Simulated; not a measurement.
Runs of the program on HfO2. It takes space group Pnma (No. 62, orthorhombic). Conventional cell: a = 5.556 Å, b = 3.334 Å, c = 6.505 Å, α = 90.00°, β = 90.00°, γ = 90.00°. Around Hf (site symmetry m) lie 7 O at 2.14 to 2.27 Å. O (site symmetry m) has 4 Hf at 2.14 to 2.17 Å as nearest neighbours. O (site symmetry m) has 3 Hf at 2.16 to 2.27 Å as nearest neighbours. Measurements of this composition are mostly on another form, of space group No. 14.

```tsv
task	level	U	cell	k mesh	cutoff (eV)	smearing	hubbard projectors	double counting	level	run kind	points for each segment of the path	gap on the mesh (eV)	pressure (GPa)	largest force (eV/Å)
relaxation of cell and atoms	r2SCAN+U	Hf d U = 3.5 eV	relaxed	5 × 8 × 4	500	fermi-dirac 0.05 eV	ortho-atomic (the default)	fll (the default)	-	-	-	4.55	0.0	-
band structure	r2SCAN	-	as given	6 × 8 × 4	500	fixed	-	-	r2scan	scf	-	3.98	(a)	0.04
band structure	LDA	-	as given	4 × 6 × 3	420	fermi-dirac 0.05 eV	-	-	-	-	10	3.31	-13.2	0.13
band structure	LDA	-	as given	5 × 8 × 4	420	fermi-dirac 0.05 eV	-	-	-	-	10	3.31	-13.2	0.13
band structure	LDA+U	Hf d U = 3.5 eV	as given	5 × 8 × 4	420	fermi-dirac 0.05 eV	ortho-atomic (the default)	fll (the default)	-	-	10	3.76	(b)	0.10
```

Alike in all rows: potentials or basis built-in PAW; no spin polarisation.

Task: Fill in the values left out.

Result: (a) -3.4; (b) -7.6.

Caveats: spin-orbit coupling is left out, which moves the levels of the heavy elements; the PAW data sets come from PBE, with cores solved anew for the run's functional, which leaves a small shift of forces and pressure; odd divisions of the mesh miss points on the zone boundary, where band edges often lie, so the gap on the mesh can be too wide (some runs); the plane-wave basis is chosen anew once the cell has moved, so the energies of steps on either side of that aren't comparable (some runs).

A k mesh can miss the band edges, and the runs leave out spin-orbit coupling on Hf.

Not every run made on this cell is shown here.

Wall times with 12 atoms in the input: r2SCAN band structure, 6.5 s on one NVIDIA H100 GPU, with 2 threads; LDA band structure (2 runs), 17 to 30 s each on 4 threads; LDA+U band structure, 45 s on 4 threads; r2SCAN+U cell relaxation, 2.1 min on 4 threads. They ran on 2 to 4 threads of various AMD EPYC, Arm Neoverse and Intel Xeon processors, plus one NVIDIA H100 GPU for one of the runs. Launch command of the longest: `dft run input.yaml --threads 4 --pin off --max-ram 11264MiB --backend cpu --events-out ev --progress --plain --runs-dir out`. Each time covers all that its run computed. The hosts were shared with other jobs. The program was a development build.
